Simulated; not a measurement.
# C3H5F2Ga: one molecule under many settings

Aim: run C3H5F2Ga under a spread of inputs, and see what each costs and gives.

Computed with an electronic-structure code, Gaussian basis. Level: the settings change from run to run.

## Step 1: The geometry

An earlier PBE0-D4 in a triple-zeta def2 set relaxation fixed the geometry.

SMILES `C=C[CH2][Ga]([F])[F]`, 11 atoms, charge 0, spin multiplicity 1.

Atoms are counted from 1 here; the program's logs count them from 0.

Bond lengths: C1–C2 1.325 Å, C1–H7 1.084 Å, C1–H8 1.087 Å, C2–C3 1.494 Å, C2–H9 1.089 Å, C3–Ga4 1.949 Å, C3–H10 1.097 Å, C3–H11 1.097 Å, Ga4–F5 1.749 Å, Ga4–F6 1.748 Å. Angles: C2–C1–H7 120.7°, C2–C1–H8 122.4°, H7–C1–H8 116.8°, C1–C2–C3 126.9°, C1–C2–H9 118.4°, C3–C2–H9 114.6°, C2–C3–Ga4 117.0°, C2–C3–H10 111.0°, C2–C3–H11 111.0°, Ga4–C3–H10 106.2°, Ga4–C3–H11 106.2°, H10–C3–H11 104.6°, C3–Ga4–F5 128.2°, C3–Ga4–F6 121.7°, F5–Ga4–F6 110.1°.

## Step 2: r2SCANh/x2c-TZVPPall

This run has coordinates scaled by 1.05, D3(BJ) with three-body dispersion.

Input file in.yaml:

```yaml
crystal:
  periodic: [false, false, false]
  atoms:
    - {symbol: C, position_ang: [-0.353721, -0.502930, -1.687584]}
    - {symbol: C, position_ang: [-0.291653, -1.152639, -0.458554]}
    - {symbol: C, position_ang: [0.051821, -0.510333, 0.930757]}
    - {symbol: Ga, position_ang: [0.449966, 1.496469, 0.954137]}
    - {symbol: F, position_ang: [0.462482, 2.668473, -0.459079]}
    - {symbol: F, position_ang: [0.861198, 2.380159, 2.509815]}
    - {symbol: H, position_ang: [-0.614504, -1.075552, -2.635571]}
    - {symbol: H, position_ang: [-0.149651, 0.613856, -1.800032]}
    - {symbol: H, position_ang: [-0.509251, -2.275155, -0.424374]}
    - {symbol: H, position_ang: [0.964658, -1.024852, 1.407895]}
    - {symbol: H, position_ang: [-0.802572, -0.677343, 1.684219]}
basis:
  gaussian: {orbitals: x2c-TZVPPall}
hamiltonian: {xc: {name: r2SCANh}, dispersion: d3bjatm}
```

The run is started by

```bash
$ dft run in.yaml --threads 4 --pin off --events-out ev --progress --plain --max-ram 11315MiB
```

Log:

```text
Functional definition: r2SCANh
  name "r2SCANh"
  cite "Bursch, Neugebauer, Ehlert & Grimme, J. Chem. Phys. 156, 134105 (2022) doi:10.1063/5.0086040"
  cite "Furness, Kaplan, Ning, Perdew & Sun, J. Phys. Chem. Lett. 11, 8208 (2020) doi:10.1021/acs.jpclett.0c02405"
  cite "Furness, Kaplan, Ning, Perdew & Sun, J. Phys. Chem. Lett. 11, 9248 (2020) doi:10.1021/acs.jpclett.0c03077"
  parent r2scan
  parameter a = 0.1
  parameter k0 = 0.174
  parameter k1 = 0.065
  parameter a1 = 4.9479
  exchange = (1 - a)*r2scan_x(k0 = k0, k1 = k1, a1 = a1) + a*exact_x
  correlation = r2scan_c
1538 factors; their error is unknown
mean field evaluation 1: about -61514.7554 eV, gradient 8.0e1 eV
mean field evaluation 2: about -61493.7213 eV, gradient 1.4e2 eV
mean field evaluation 4: about -61526.7783 eV, gradient 7.2e0 eV
mean field evaluation 8: about -61526.8849 eV, gradient 6.2e-2 eV
mean field evaluation 16: about -61526.9482 eV, gradient 3.8e-4 eV
mean field -61526.94818933 eV, -2261.0736414947 hartree, gradient 3.3e-5 eV, S^2 0.000000; 0 other end points of the search recorded, 0 dependent functions left out
reference -61526.94820116 eV, -2261.0736419293 hartree; 36, 36 occupied and 237, 237 virtual orbitals, 1538 factors
Total energy: -61527.01128234 eV, -2261.0759601197 hartree
Relativity: scalar
```

It took 6 s on 4 threads of Arm Neoverse V2, shared host; peak memory 0.64 GiB.

## Step 3: LC-wPBE/def2-SVPD

Set apart from the defaults: charge -1, multiplicity 2, restricted open-shell orbitals, a point charge of 1.00 e beside it, high accuracy.

Input file in.yaml:

```yaml
crystal:
  periodic: [false, false, false]
  atoms:
    - {symbol: C, position_ang: [-0.336877, -0.478981, -1.607223]}
    - {symbol: C, position_ang: [-0.277764, -1.097751, -0.436718]}
    - {symbol: C, position_ang: [0.049353, -0.486032, 0.886435]}
    - {symbol: Ga, position_ang: [0.428539, 1.425209, 0.908702]}
    - {symbol: F, position_ang: [0.440459, 2.541402, -0.437218]}
    - {symbol: F, position_ang: [0.820189, 2.266818, 2.390300]}
    - {symbol: H, position_ang: [-0.585242, -1.024336, -2.510068]}
    - {symbol: H, position_ang: [-0.142525, 0.584625, -1.714316]}
    - {symbol: H, position_ang: [-0.485001, -2.166814, -0.404166]}
    - {symbol: H, position_ang: [0.918722, -0.976049, 1.340852]}
    - {symbol: H, position_ang: [-0.764354, -0.645089, 1.604018]}
basis:
  gaussian: {orbitals: def2-SVPD, point_charges: [{charge: 1.00, position_ang: [5.055, -0.412, -0.330]}]}
total_charge: -1
magnetization: {spin_polarized: false, initial_magnetization: 1}
hamiltonian: {xc: {name: LC-wPBE}}
accuracy: high
output: {forces: true}
```

The command is unchanged.

Log, shortened:

```text
Functional definition: LC-wPBE
  name "LC-wPBE"
  cite "Vydrov & Scuseria, J. Chem. Phys. 125, 234109 (2006) doi:10.1063/1.2409292"
  cite "Heyd & Scuseria, J. Chem. Phys. 120, 7274 (2004) doi:10.1063/1.1668634"
  cite "Ernzerhof & Perdew, J. Chem. Phys. 109, 3313 (1998) doi:10.1063/1.476928"
  cite "Perdew, Burke & Ernzerhof, Phys. Rev. Lett. 77, 3865 (1996) doi:10.1103/PhysRevLett.77.3865"
  parent pbe
[...]
3674 factors; integrals over basis functions are off by at most 4.6e-9 eV
979 factors; integrals over basis functions are off by at most 2.4e-9 eV
[...]
mean field -60984.77017581 eV, -2241.1489669992 hartree, gradient 7.4e-8 eV, S^2 0.750000; 0 other end points of the search recorded, 0 dependent functions left out
[...]
reference -60984.77017581 eV, -2241.1489669992 hartree; 37, 36 occupied and 147, 148 virtual orbitals, 3674 factors
[...]
Atom 1 at    -0.277764    -1.097751    -0.436718 Å, force    -0.008724    -0.021599     0.358839 eV/Å
Atom 2 at     0.049353    -0.486032     0.886435 Å, force    -0.765032     0.466416     0.190016 eV/Å
Atom 3 at     0.428539     1.425209     0.908702 Å, force     3.181749    -1.793540    -0.664078 eV/Å
Atom 4 at     0.440459     2.541402    -0.437218 Å, force    -0.699692     0.712905    -0.599144 eV/Å
Atom 5 at     0.820189     2.266818     2.390300 Å, force    -0.480281     0.556739     0.864540 eV/Å
Atom 6 at    -0.585242    -1.024336    -2.510068 Å, force    -0.093576    -0.182383    -0.241488 eV/Å
Atom 7 at    -0.142525     0.584625    -1.714316 Å, force     0.059951     0.223680     0.047406 eV/Å
Atom 8 at    -0.485001    -2.166814    -0.404166 Å, force    -0.039693    -0.282468    -0.094255 eV/Å
Atom 9 at     0.918722    -0.976049     1.340852 Å, force     0.150019     0.120297    -0.046809 eV/Å
Atom 10 at    -0.764354    -0.645089     1.604018 Å, force    -0.347428    -0.293595     0.052690 eV/Å
Dipole moment:    -1.588248    -0.532906    -0.052016 e Å
```

Run time: 20 s. Hardware: 4 threads of Arm Neoverse V2, shared host; peak memory 1.5 GiB.

Largest force 3.712 eV/Å.

## Step 4: PBE0-DH/aug-pcseg-2

Options: multiplicity 3, high accuracy.

Changes to in.yaml since step 3:

```diff
@@ -15,6 +15,5 @@
 basis:
-  gaussian: {orbitals: def2-SVPD, point_charges: [{charge: 1.00, position_ang: [5.055, -0.412, -0.330]}]}
-total_charge: -1
-magnetization: {spin_polarized: false, initial_magnetization: 1}
-hamiltonian: {xc: {name: LC-wPBE}}
+  gaussian: {orbitals: aug-pcseg-2}
+magnetization: {spin_polarized: true, initial_magnetization: 2}
+hamiltonian: {xc: {name: PBE0-DH}}
 accuracy: high
```

Same command.

Log, shortened:

```text
Functional definition: PBE0-DH
  name "PBE0-DH"
  cite "Brémond & Adamo, J. Chem. Phys. 135, 024106 (2011) doi:10.1063/1.3604569"
  cite "Perdew, Burke & Ernzerhof, Phys. Rev. Lett. 77, 3865 (1996) doi:10.1103/PhysRevLett.77.3865"
[...]
6002 factors; integrals over basis functions are off by at most 4.4e-9 eV
[...]
mean field -60982.31453329 eV, -2241.0587238010 hartree, gradient 5.7e-8 eV, S^2 2.011170; 1 other end points of the search recorded, 0 dependent functions left out
14 core orbitals not correlated: weight in the atoms' cores, before any rotation towards them, 1.000 or more for the frozen orbitals, at most 0.000 for the correlated occupied ones
reference -60982.31453830 eV, -2241.0587239851 hartree; 23, 21 occupied and 367, 369 virtual orbitals, 6002 factors
second order -36.84431139 eV of doubles, -0.00000000 eV of singles
[...]
Atom 1 at    -0.277764    -1.097751    -0.436718 Å, force     0.404524    -5.103116     9.125386 eV/Å
Atom 2 at     0.049353    -0.486032     0.886435 Å, force    -0.125810    -0.062778    -0.732019 eV/Å
Atom 3 at     0.428539     1.425209     0.908702 Å, force     0.059532     0.229328     0.119997 eV/Å
Atom 4 at     0.440459     2.541402    -0.437218 Å, force    -0.002639    -0.186197     0.211874 eV/Å
Atom 5 at     0.820189     2.266818     2.390300 Å, force    -0.062078    -0.135437    -0.240325 eV/Å
Atom 6 at    -0.585242    -1.024336    -2.510068 Å, force     0.072326     0.256319     0.137119 eV/Å
Atom 7 at    -0.142525     0.584625    -1.714316 Å, force    -0.067190    -0.256716    -0.102767 eV/Å
Atom 8 at    -0.485001    -2.166814    -0.404166 Å, force     0.071324     0.271035     0.116226 eV/Å
Atom 9 at     0.918722    -0.976049     1.340852 Å, force    -0.007592     0.060577     0.066117 eV/Å
Atom 10 at    -0.764354    -0.645089     1.604018 Å, force     0.049576     0.048592     0.056435 eV/Å
Dipole moment:    -0.160619    -0.781378    -0.052291 e Å
```

It took 6.1 min on 4 threads of Arm Neoverse V2, shared host; peak memory 6.9 GiB.

Largest force 10.463 eV/Å, dipole 3.84 D, ⟨S²⟩ 2.011.

## Step 5: RPA/def2-TZVPD

Options: relativity set to scalar, correlated electrons set to all.

Changes to in.yaml since step 4:

```diff
@@ -15,6 +15,4 @@
 basis:
-  gaussian: {orbitals: aug-pcseg-2}
-magnetization: {spin_polarized: true, initial_magnetization: 2}
-hamiltonian: {xc: {name: PBE0-DH}}
-accuracy: high
-output: {forces: true}
+  gaussian: {orbitals: def2-TZVPD}
+hamiltonian: {xc: {name: HF}, pseudopotentials: {relativity: scalar}}
+correlation: {method: rpa, electrons: all}
```

Same command.

Log:

```text
Functional definition: HF
  name "HF"
  cite "Fock, Z. Phys. 61, 126 (1930) doi:10.1007/BF01340294"
  parent pbe
  exchange = exact_x
  correlation = 0
1927 factors; integrals over basis functions are off by at most 1.0e-3 eV
mean field evaluation 1: about -61332.8546 eV, gradient 5.0e1 eV
mean field evaluation 2: about -61332.9481 eV, gradient 5.0e1 eV
mean field evaluation 4: about -61337.9362 eV, gradient 4.6e0 eV
mean field evaluation 8: about -61338.0141 eV, gradient 6.0e-1 eV
mean field -61338.01479577 eV, -2254.1304673450 hartree, gradient 2.2e-6 eV, S^2 0.000000; 0 other end points of the search recorded, 0 dependent functions left out
reference -61338.01479577 eV, -2254.1304673450 hartree; 36, 36 occupied and 254, 254 virtual orbitals, 1927 factors
Total energy: -61383.95830848 eV, -2255.8188602954 hartree
Relativity: scalar
```

Wall time 13 s (4 threads of Arm Neoverse V2, shared host); peak memory 1.1 GiB.

## Step 6: r2SCAN50/STO-3G

This run has D3(BJ) with three-body dispersion.

Changes to in.yaml since step 5:

```diff
@@ -15,4 +15,3 @@
 basis:
-  gaussian: {orbitals: def2-TZVPD}
-hamiltonian: {xc: {name: HF}, pseudopotentials: {relativity: scalar}}
-correlation: {method: rpa, electrons: all}
+  gaussian: {orbitals: STO-3G}
+hamiltonian: {xc: {name: r2SCAN50}, dispersion: d3bjatm}
```

Same command.

Log, shortened:

```text
Functional definition: r2SCAN50
  name "r2SCAN50"
  cite "Bursch, Neugebauer, Ehlert & Grimme, J. Chem. Phys. 156, 134105 (2022) doi:10.1063/5.0086040"
  cite "Furness, Kaplan, Ning, Perdew & Sun, J. Phys. Chem. Lett. 11, 8208 (2020) doi:10.1021/acs.jpclett.0c02405"
  cite "Furness, Kaplan, Ning, Perdew & Sun, J. Phys. Chem. Lett. 11, 9248 (2020) doi:10.1021/acs.jpclett.0c03077"
  parent r2scan
[...]
609 factors; integrals over basis functions are off by at most 1.1e-4 eV
[...]
mean field -60269.91930735 eV, -2214.8786821265 hartree, gradient 4.0e-5 eV, S^2 0.000000; 0 other end points of the search recorded, 0 dependent functions left out
reference -60269.91931109 eV, -2214.8786822640 hartree; 36, 36 occupied and 12, 12 virtual orbitals, 609 factors
Total energy: -60269.99906431 eV, -2214.8816131407 hartree
```

It took 1.4 s on 4 threads of Arm Neoverse V2, shared host.

## Step 7: HSE06/aug-cc-pVDZ

This run has D3(BJ) dispersion, high accuracy.

Changes to in.yaml since step 6:

```diff
@@ -15,3 +15,4 @@
 basis:
-  gaussian: {orbitals: STO-3G}
-hamiltonian: {xc: {name: r2SCAN50}, dispersion: d3bjatm}
+  gaussian: {orbitals: aug-cc-pVDZ}
+hamiltonian: {xc: {name: HSE06}, dispersion: d3bj}
+accuracy: high
```

Launched as before.

Log, shortened:

```text
Functional definition: HSE06
  name "HSE06"
  cite "Heyd, Scuseria & Ernzerhof, J. Chem. Phys. 118, 8207 (2003) doi:10.1063/1.1564060"
  cite "Krukau, Vydrov, Izmaylov & Scuseria, J. Chem. Phys. 125, 224106 (2006) doi:10.1063/1.2404663"
  cite "Heyd & Scuseria, J. Chem. Phys. 120, 7274 (2004) doi:10.1063/1.1668634"
  cite "Ernzerhof & Perdew, J. Chem. Phys. 109, 3313 (1998) doi:10.1063/1.476928"
  cite "Perdew, Burke & Ernzerhof, Phys. Rev. Lett. 77, 3865 (1996) doi:10.1103/PhysRevLett.77.3865"
  parent pbe
[...]
  # The whole range is PBE's own exchange, as in plane waves. The composition of these papers is wPBEh.
[...]
3880 factors; integrals over basis functions are off by at most 4.1e-9 eV
196 factors; integrals over basis functions are off by at most 1.3e-9 eV
[...]
mean field -60989.98842605 eV, -2241.3407341585 hartree, gradient 4.5e-8 eV, S^2 0.000000; 0 other end points of the search recorded, 0 dependent functions left out
reference -60989.98843695 eV, -2241.3407345588 hartree; 36, 36 occupied and 160, 160 virtual orbitals, 3880 factors
Total energy: -60990.13998081 eV, -2241.3463036931 hartree
```

Run time: 12 s. Hardware: 4 threads of Arm Neoverse V2, shared host; peak memory 1.4 GiB.

## Step 8: wB97/def2-mTZVPP

This run has relativity set to scalar, high accuracy.

Changes to in.yaml since step 7:

```diff
@@ -15,4 +15,5 @@
 basis:
-  gaussian: {orbitals: aug-cc-pVDZ}
-hamiltonian: {xc: {name: HSE06}, dispersion: d3bj}
+  gaussian: {orbitals: def2-mTZVPP}
+hamiltonian: {xc: {name: wB97}, pseudopotentials: {relativity: scalar}}
 accuracy: high
+output: {forces: true}
```

Same command.

Log, shortened:

```text
Functional definition: wB97
  name "wB97"
  cite "Chai & Head-Gordon, J. Chem. Phys. 128, 084106 (2008) doi:10.1063/1.2834918"
  cite "Becke, J. Chem. Phys. 107, 8554 (1997) doi:10.1063/1.475007"
[...]
  # The coefficients of nought are those of the uniform gas.
[...]
      + integral(e_c_pw_opposite_spin*poly(b97_u_opposite, 1, cos1, cos2, cos3, cos4))
3484 factors; integrals over basis functions are off by at most 2.2e-8 eV
775 factors; integrals over basis functions are off by at most 2.4e-9 eV
[...]
mean field -61428.08197383 eV, -2257.4403750890 hartree, gradient 5.6e-8 eV, S^2 0.000000; 0 other end points of the search recorded, 0 dependent functions left out
[...]
reference -61428.08197270 eV, -2257.4403750475 hartree; 36, 36 occupied and 130, 130 virtual orbitals, 3484 factors
Total energy: -61428.08197270 eV, -2257.4403750475 hartree
Relativity: scalar
[...]
Atom 1 at    -0.277764    -1.097751    -0.436718 Å, force    -0.057644    -0.103999    -0.232900 eV/Å
Atom 2 at     0.049353    -0.486032     0.886435 Å, force     0.128114     0.384054     0.324239 eV/Å
Atom 3 at     0.428539     1.425209     0.908702 Å, force    -0.091760    -0.434880    -0.019484 eV/Å
Atom 4 at     0.440459     2.541402    -0.437218 Å, force     0.002209     0.083801    -0.099041 eV/Å
Atom 5 at     0.820189     2.266818     2.390300 Å, force     0.033044     0.081819     0.104303 eV/Å
Atom 6 at    -0.585242    -1.024336    -2.510068 Å, force    -0.017181    -0.040144    -0.057309 eV/Å
Atom 7 at    -0.142525     0.584625    -1.714316 Å, force     0.019507     0.102863    -0.006030 eV/Å
Atom 8 at    -0.485001    -2.166814    -0.404166 Å, force    -0.007556    -0.045894     0.005665 eV/Å
Atom 9 at     0.918722    -0.976049     1.340852 Å, force     0.015540    -0.006742    -0.025803 eV/Å
Atom 10 at    -0.764354    -0.645089     1.604018 Å, force    -0.024198     0.001919    -0.019147 eV/Å
Dipole moment:    -0.148182    -0.730399    -0.036621 e Å
```

It took 19 s on 4 threads of Arm Neoverse V2, shared host; peak memory 1.2 GiB.

Largest force 0.519 eV/Å, dipole 3.58 D.

## Step 9: RPBE/6-31G

This run has atoms shaken by 0.15 Å, D4 dispersion.

Input file in.yaml:

```yaml
crystal:
  periodic: [false, false, false]
  atoms:
    - {symbol: C, position_ang: [-0.306141, -0.413410, -1.611198]}
    - {symbol: C, position_ang: [-0.353305, -1.140227, -0.694623]}
    - {symbol: C, position_ang: [0.221083, -0.519148, 0.795895]}
    - {symbol: Ga, position_ang: [0.631477, 1.181857, 1.077913]}
    - {symbol: F, position_ang: [0.648206, 2.812819, -0.500928]}
    - {symbol: F, position_ang: [0.809401, 2.188611, 2.209968]}
    - {symbol: H, position_ang: [-0.729895, -0.767082, -2.514847]}
    - {symbol: H, position_ang: [-0.320253, 0.621876, -1.529368]}
    - {symbol: H, position_ang: [-0.565385, -2.021570, -0.550672]}
    - {symbol: H, position_ang: [0.906135, -1.118992, 1.032497]}
    - {symbol: H, position_ang: [-0.610105, -0.396401, 1.302151]}
basis:
  gaussian: {orbitals: 6-31G}
hamiltonian: {xc: {name: RPBE}, dispersion: d4}
output: {forces: true}
```

The command is unchanged.

Log, shortened:

```text
Functional definition: RPBE
  name "RPBE"
  cite "Hammer, Hansen & Nørskov, Phys. Rev. B 59, 7413 (1999) doi:10.1103/PhysRevB.59.7413"
  cite "Perdew, Burke & Ernzerhof, Phys. Rev. Lett. 77, 3865 (1996) doi:10.1103/PhysRevLett.77.3865"
[...]
956 factors; integrals over basis functions are off by at most 3.2e-4 eV
[...]
mean field -60985.71544181 eV, -2241.1837048838 hartree, gradient 3.1e-5 eV, S^2 0.000000; 0 other end points of the search recorded, 0 dependent functions left out
[...]
reference -60985.71549304 eV, -2241.1837067664 hartree; 36, 36 occupied and 48, 48 virtual orbitals, 956 factors
Total energy: -60986.55128281 eV, -2241.2144214740 hartree
Atom 0 at    -0.306141    -0.413410    -1.611198 Å, force    -1.605574     7.834899   -12.236580 eV/Å
Atom 1 at    -0.353305    -1.140227    -0.694623 Å, force     4.074233     1.662719    14.065269 eV/Å
Atom 2 at     0.221083    -0.519148     0.795895 Å, force    -3.330407     1.319771    -7.381499 eV/Å
Atom 3 at     0.631477     1.181857     1.077913 Å, force     0.242523    -1.101455   -11.704812 eV/Å
Atom 4 at     0.648206     2.812819    -0.500928 Å, force    -0.181148    -2.715396     1.927672 eV/Å
Atom 5 at     0.809401     2.188611     2.209968 Å, force     1.394135     7.543053     9.475847 eV/Å
Atom 6 at    -0.729895    -0.767082    -2.514847 Å, force    -0.187384    -0.307497    -1.831817 eV/Å
Atom 7 at    -0.320253     0.621876    -1.529368 Å, force     1.174511     2.320806    -0.145525 eV/Å
Atom 8 at    -0.565385    -2.021570    -0.550672 Å, force    -2.245830    -9.815652     1.103616 eV/Å
Atom 9 at     0.906135    -1.118992     1.032497 Å, force     5.540624    -5.524560     2.964583 eV/Å
Atom 10 at    -0.610105    -0.396401     1.302151 Å, force    -4.875682    -1.216689     3.763246 eV/Å
Dipole moment:    -0.220426    -1.217886     0.317137 e Å
```

Run time: 1.2 s. Hardware: 4 threads of Arm Neoverse V2, shared host.

Largest force 14.738 eV/Å, dipole 6.14 D.

## Step 10: B3LYP5/cc-pVDZ

Options: atoms shaken by 0.03 Å.

Input file in.yaml:

```yaml
crystal:
  periodic: [false, false, false]
  atoms:
    - {symbol: C, position_ang: [-0.363146, -0.470618, -1.570273]}
    - {symbol: C, position_ang: [-0.296017, -1.094257, -0.427317]}
    - {symbol: C, position_ang: [0.066665, -0.477194, 0.911343]}
    - {symbol: Ga, position_ang: [0.377806, 1.414649, 0.874820]}
    - {symbol: F, position_ang: [0.455791, 2.518925, -0.468388]}
    - {symbol: F, position_ang: [0.841482, 2.250735, 2.347148]}
    - {symbol: H, position_ang: [-0.592576, -1.007627, -2.518194]}
    - {symbol: H, position_ang: [-0.110355, 0.589906, -1.703792]}
    - {symbol: H, position_ang: [-0.509105, -2.153686, -0.407002]}
    - {symbol: H, position_ang: [0.935098, -0.923569, 1.328588]}
    - {symbol: H, position_ang: [-0.725842, -0.674566, 1.584487]}
basis:
  gaussian: {orbitals: cc-pVDZ}
hamiltonian: {xc: {name: B3LYP5}}
```

Same command.

Log, shortened:

```text
Functional definition: B3LYP5
  name "B3LYP5"
  cite "Stephens, Devlin, Chabalowski & Frisch, J. Phys. Chem. 98, 11623 (1994) doi:10.1021/j100096a001"
  cite "Becke, Phys. Rev. A 38, 3098 (1988) doi:10.1103/PhysRevA.38.3098"
  cite "Lee, Yang & Parr, Phys. Rev. B 37, 785 (1988) doi:10.1103/PhysRevB.37.785"
  cite "Vosko, Wilk & Nusair, Can. J. Phys. 58, 1200 (1980) doi:10.1139/p80-159"
[...]
1195 factors; integrals over basis functions are off by at most 1.1e-3 eV
[...]
mean field -60999.10991129 eV, -2241.6759425580 hartree, gradient 8.0e-5 eV, S^2 0.000000; 0 other end points of the search recorded, 0 dependent functions left out
reference -60999.11016921 eV, -2241.6759520366 hartree; 36, 36 occupied and 86, 86 virtual orbitals, 1195 factors
Total energy: -60999.11016921 eV, -2241.6759520366 hartree
```

Run time: 1.5 s. Hardware: 4 threads of Arm Neoverse V2, shared host; peak memory 0.29 GiB.

## Step 11: The runs in one table

```csv
level,charge,multiplicity,geometry,functions,energy (eV),time
r2SCANh/x2c-TZVPPall,0,1,scaled,273,-61527.011,6 s
LC-wPBE/def2-SVPD,-1,2,"relaxed, point charge",184,-60984.770,20 s
PBE0-DH/aug-pcseg-2,0,3,relaxed,404,-60986.920,6.1 min
RPA/def2-TZVPD,0,1,relaxed,290,-61383.958,13 s
r2SCAN50/STO-3G,0,1,relaxed,48,-60269.999,1.4 s
HSE06/aug-cc-pVDZ,0,1,relaxed,196,-60990.140,12 s
wB97/def2-mTZVPP,0,1,relaxed,166,-61428.082,19 s
RPBE/6-31G,0,1,shaken,84,-60986.551,1.2 s
B3LYP5/cc-pVDZ,0,1,shaken,122,-60999.110,1.5 s
```

## Step 12: Results

| quantity | value |
| --- | --- |
| runs | 9 |
| quickest | RPBE/6-31G, 1.2 s |
| slowest | PBE0-DH/aug-pcseg-2, 6.1 min |
| spread of total energies, same state and geometry | 1158.1 eV |

**Reading.** Run time spans a factor of 305, from RPBE/6-31G to PBE0-DH/aug-pcseg-2. The jobs differ in tasks and options as well as level. The totals spread over 1158 eV; they can't be compared across methods or bases. Some of these runs are scalar-relativistic and others not, which shifts the totals of all-electron atoms past neon by several eV an atom and more; core potentials, where a basis has them, take the core out of the total altogether. At the PBE0-D4/def2-TZVP geometry and in the same state, the sound runs without point charges leave forces up to 0.52 eV/Å (wB97/def2-mTZVPP), against 14.7 eV/Å where the atoms were moved.
